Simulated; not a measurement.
# Ta5As4: structure and electronic properties, part 4 of 4

Aim: for Ta5As4, relax cell and atoms, compute bands, density of states and charges and compare with the cell as listed.

DFT PBE, scalar-relativistic, plane waves, PAW. Earlier steps stand in the parts before.

### 5 Changing settings: starting moments, spin_polarized true

File input.yaml:

```yaml
crystal:
  lattice:
    - [-4.945674301, 4.945674301, 1.7223091153]
    - [4.945674301, -4.945674301, 1.7223091153]
    - [4.945674301, 4.945674301, -1.7223091153]
  atoms:
    - { symbol: Ta, position: [0.0, 0.0, 0.0], spin: 0.2 }
    - { symbol: Ta, position: [0.3684225519, 0.3057503569, 0.6741729089], spin: 0.2 }
    - { symbol: Ta, position: [0.3057503569, 0.6315774481, 0.937327805], spin: 0.2 }
    - { symbol: Ta, position: [0.6315774481, 0.6942496431, 0.3258270911], spin: 0.2 }
    - { symbol: Ta, position: [0.6942496431, 0.3684225519, 0.062672195], spin: 0.2 }
    - { symbol: As, position: [0.2847248678, 0.0521312376, 0.3368561054], spin: 0.2 }
    - { symbol: As, position: [0.0521312376, 0.7152751322, 0.7674063699], spin: 0.2 }
    - { symbol: As, position: [0.7152751322, 0.9478687624, 0.6631438946], spin: 0.2 }
    - { symbol: As, position: [0.9478687624, 0.2847248678, 0.2325936301], spin: 0.2 }
basis:
  ecutwfc: 420
kpoints:
  mp_grid: { grid: [12, 12, 12] }
hamiltonian:
  xc: pbe
scf:
  occupations: { method: gaussian, width: 0.1 }
output:
  forces: true
  eigenvalues: true
  stress: true
magnetization:
  spin_polarized: true
```

Started as:

```bash
> dft run input.yaml --threads 2 --pin off --max-ram 5120MiB --backend cpu --events-out ev --progress --plain --runs-dir out
```

The program printed, shortened:

```text
Warning: RAYON_NUM_THREADS=2 ignored (pool sized by the plan → 2); use --threads N
[...]
Pseudopotentials: kind: paw
Pseudopotential: Ta, paw, valence charge 13, recommended cutoff 420 eV (normal), Ta.paw
Pseudopotential: As, paw, valence charge 15, recommended cutoff 420 eV (normal), As.paw
Functional definition: PBE
[...]
Crystal: 9 atoms, lattice volume = 168.509 Å³
Basis set: ecut = 420 eV, 3289 PW (Γ), FFT grids on a1+a2, a2, a3, exchange–correlation on 48×100×100 points (8 copies of the dense FFT grid, shifted against one another)
[...]
WARN: the starting moments were not kept: the SCF closed with an absolute magnetisation of 1.6e-7 μB, where they sum to 1.8 μB in size (9 sites). That is at most 0.1 of that sum. Measured as dr2_m measures the in/out step, that magnetisation stands 7.2e-16 eV from none, at or under the [...]
  atom   2  Ta     0.00004035     0.00262525     0.00000000
  atom   3  Ta    -0.00262525     0.00004035     0.00000000
  atom   4  Ta    -0.00004035    -0.00262525     0.00000000
  atom   5  Ta     0.00262525    -0.00004035     0.00000000
  atom   6  As    -0.00078259     0.00153189     0.00000000
  atom   7  As    -0.00153189    -0.00078259     0.00000000
  atom   8  As     0.00078259    -0.00153189    -0.00000000
[...]
--- Stress (GPa, compression-positive) ---
        0.012121       0.000000       0.000000
       -0.000000       0.012121       0.000000
        0.000000       0.000000       0.005036
  P = ⅓ Tr σ = 0.0098 GPa (0.098 kbar)
--- Band table (eV; the first three rows and the last of 484) ---
[...]
```

Run time: 2.3 min. Hardware: 2 threads of Intel Xeon 6975P-C (Granite Rapids), shared host; peak memory 3.5 GiB.

| run | ending | energy change | pressure (GPa) | gap (eV) | force (eV/Å) | cycles | time |
| --- | --- | --- | --- | --- | --- | --- | --- |
| step 4 | converged | 0 | 0.0 | 0.00 | 0.00 | 7 | 3.9 min |
| variant | converged | 0.0 meV/atom | 0.0 | 0.00 | 0.00 | 13 | 2.3 min |

With the changed spin polarisation the energy stays within 0.5 meV/atom: no moment survives, so both runs end on the same non-magnetic state.

### 6 Back to the database's cell

File input.yaml:

```yaml
crystal:
  lattice:
    - [-4.89875, 4.89875, 1.7148]
    - [4.89875, -4.89875, 1.7148]
    - [4.89875, 4.89875, -1.7148]
  atoms:
    - { symbol: Ta, position: [0.0, 0.0, 0.0] }
    - { symbol: Ta, position: [0.3682, 0.305, 0.6732] }
    - { symbol: Ta, position: [0.305, 0.6318, 0.9368] }
    - { symbol: Ta, position: [0.6318, 0.695, 0.3268] }
    - { symbol: Ta, position: [0.695, 0.3682, 0.0632] }
    - { symbol: As, position: [0.284, 0.0518, 0.3358] }
    - { symbol: As, position: [0.0518, 0.716, 0.7678] }
    - { symbol: As, position: [0.716, 0.9482, 0.6642] }
    - { symbol: As, position: [0.9482, 0.284, 0.2322] }
basis:
  ecutwfc: 420
kpoints:
  mp_grid: { grid: [12, 12, 12] }
hamiltonian:
  xc: pbe
scf:
  occupations: { method: gaussian, width: 0.1 }
output:
  forces: true
  stress: true
  eigenvalues: true
  populations: true
```

Started as:

```bash
> dft run input.yaml --threads 2 --pin off --max-ram 5120MiB --backend cpu --events-out ev --progress --plain --runs-dir out
```

The program printed, shortened:

```text
[...]
SCF converged after 6 iterations
Free energy (F): -69090.452258 eV
[...]
E sigma→0 (E₀):  -69090.445099 eV
Entropy (-TS):   -0.014320 eV (-1.591 meV/atom)
Fermi energy:    16.036289 eV
[...]
--- Forces (eV/Å), atoms counted from 1 ---
  atom   1  Ta     0.00000000     0.00000000     0.00000000
  atom   2  Ta     0.10443039    -0.01778638    -0.00000000
  atom   3  Ta     0.01778638     0.10443039     0.00000000
[...]
        0.000000      -0.000000       3.485107
  P = ⅓ Tr σ = 4.2704 GPa (42.704 kbar)
--- Band table (eV; the first three rows and the last of 242) ---
[...]
--- Löwdin populations: 9 sites ---
  site symbol       q [e]
     0     Ta     12.7682
     1     Ta     12.7402
     2     Ta     12.7402
     3     Ta     12.7402
     4     Ta     12.7402
     5     As     15.1668
     6     As     15.1668
     7     As     15.1668
     8     As     15.1668
  spilling = 0.004830 (of n_electrons = 125.000000)
```

It took 50 s on 2 threads of Intel Xeon 6975P-C (Granite Rapids), shared host; peak memory 1.9 GiB.

Site by site:

| atom | Löwdin electrons |
| --- | --- |
| Ta1 | 12.77 |
| Ta2 | 12.74 |
| Ta3 | 12.74 |
| Ta4 | 12.74 |
| Ta5 | 12.74 |
| As6 | 15.17 |
| As7 | 15.17 |
| As8 | 15.17 |
| As9 | 15.17 |

The Löwdin counts miss 0.60 of the 125 electrons, which the atomic orbitals do not span, so they are no charges.

### 7 Changing settings: ecutwfc 450 eV, ecutrho_ratio 12

Changes to input.yaml since step 6:

```diff
@@ -16,3 +16,4 @@
 basis:
-  ecutwfc: 420
+  ecutwfc: "450 eV"
+  ecutrho_ratio: 12
 kpoints:
@@ -25,4 +26,3 @@
   forces: true
+  eigenvalues: true
   stress: true
-  eigenvalues: true
-  populations: true
```

Started as:

```bash
> dft run input.yaml --threads 2 --pin off --max-ram 5120MiB --backend cpu --events-out ev --progress --plain --runs-dir out
```

The program printed, shortened:

```text
Warning: RAYON_NUM_THREADS=2 ignored (pool sized by the plan → 2); use --threads N
[...]
[... 4 set-up lines as earlier in the session ...]
[...]
Crystal: 9 atoms, lattice volume = 164.605 Å³
[...]
  atom   5  Ta    -0.01785769    -0.10449496     0.00000000
  atom   6  As    -0.03896086     0.25344371     0.00000000
  atom   7  As    -0.25344371    -0.03896086     0.00000000
  atom   8  As     0.03896086    -0.25344371    -0.00000000
[...]
--- Stress (GPa, compression-positive) ---
        4.660184       0.000000       0.000000
       -0.000000       4.660184       0.000000
        0.000000      -0.000000       3.482802
  P = ⅓ Tr σ = 4.2677 GPa (42.677 kbar)
--- Band table (eV; the first three rows and the last of 242) ---
[...]
```

It took 42 s on 2 threads of Intel Xeon 6975P-C (Granite Rapids), shared host; peak memory 2.4 GiB.

| run | ending | energy change | pressure (GPa) | gap (eV) | force (eV/Å) | cycles | time |
| --- | --- | --- | --- | --- | --- | --- | --- |
| step 6 | converged | 0 | 4.3 | 0.00 | 0.26 | 6 | 50 s |
| variant | converged | -0.4 meV/atom | 4.3 | 0.00 | 0.26 | 6 | 42 s |

Changing the cutoff and numerical grids leaves the energy as it was (-0.4 meV/atom).

### 8 Atoms relaxed in the listed cell

Changes to input.yaml since step 6:

```diff
@@ -27,2 +27,5 @@
   eigenvalues: true
-  populations: true
+relax:
+  adjacent_minimum: "off"
+  f_tol: 0.01
+  max_steps: 40
```

Started as:

```bash
> dft run input.yaml --threads 2 --pin off --max-ram 5120MiB --backend cpu --events-out ev --progress --plain --runs-dir out
```

The program printed, shortened:

```text
[...]
relax step   5: F+E_penalty+E_count = -69090.47028919 eV  Δ(F+E_penalty+E_count) = -3.786e-4 eV  max|allowed force component| = 7.798e-4 eV/Å  Δτ_max = 0.0032 Å  (5 SCF iters, accepted)
SCF converged after 5 iterations
Free energy (F): -69090.470289 eV
[...]
E sigma→0 (E₀):  -69090.463153 eV
Entropy (-TS):   -0.014273 eV (-1.586 meV/atom)
Fermi energy:    16.060430 eV
[...]
    - { symbol: Ta, position: [0.6940677654356565, 0.3676819086841786, 0.06174967411983512] }
    - { symbol: As, position: [0.28708160283554013, 0.05086416164980979, 0.33794576448535] }
    - { symbol: As, position: [0.05086416164980976, 0.7129183971644598, 0.7637825588142697] }
    - { symbol: As, position: [0.7129183971644597, 0.94913583835019, 0.6620542355146499] }
    - { symbol: As, position: [0.9491358383501901, 0.28708160283554013, 0.23621744118573035] }
```

Run time: 3.4 min. Hardware: 2 threads of Intel Xeon 6975P-C (Granite Rapids), shared host; peak memory 2 GiB.

### 9 Results

This closing draws on all 4 parts. Changes of volume or cell count from the first structure of part 1.

```
                                                               quantity                                                                      value
                                            relaxed cell (conventional)  a = 9.891 Å, b = 9.891 Å, c = 3.445 Å, α = 90.00°, β = 90.00°, γ = 90.00°
                                                   space group (0.01 Å)                                                              I4/m (No. 87)
                                                                 volume                                                              18.72 Å³/atom
formation energy (elements from runs with the same settings, not shown)                                                              -0.52 eV/atom
                                                                    gap                                                               none (metal)
                                              states at the Fermi level                                                       2.76 per eV per cell
                                                          Bader charges                                              Ta +0.45 to +0.88, As -0.99 e
                                                            listed cell             6.4 meV/atom above the relaxed cell, 4.3 GPa, gap none (metal)
                                             listed cell, atoms relaxed             4.4 meV/atom above the relaxed cell, 3.2 GPa, gap none (metal)
step 5, run with starting moments, spin_polarized true (against step 4)                                                               0.0 meV/atom
     step 7, run with ecutwfc 450 eV, ecutrho_ratio 12 (against step 6)                                                              -0.4 meV/atom
```

What this shows: The relaxed volume is 2.4 % larger than at the start. PBE usually gives cells somewhat too large. Bands cross the Fermi level: a metal at this level of theory. Of the projected weight within 0.25 eV of the Fermi level, the largest part is Ta 5d (79 %). Charge transfer between the atoms is moderate (Bader charges up to 1.0 e). Held at the listed cell, the crystal is under 3.2 GPa and lies 4.4 meV/atom higher. Spin-orbit coupling is left out, which matters for the bands of Ta.
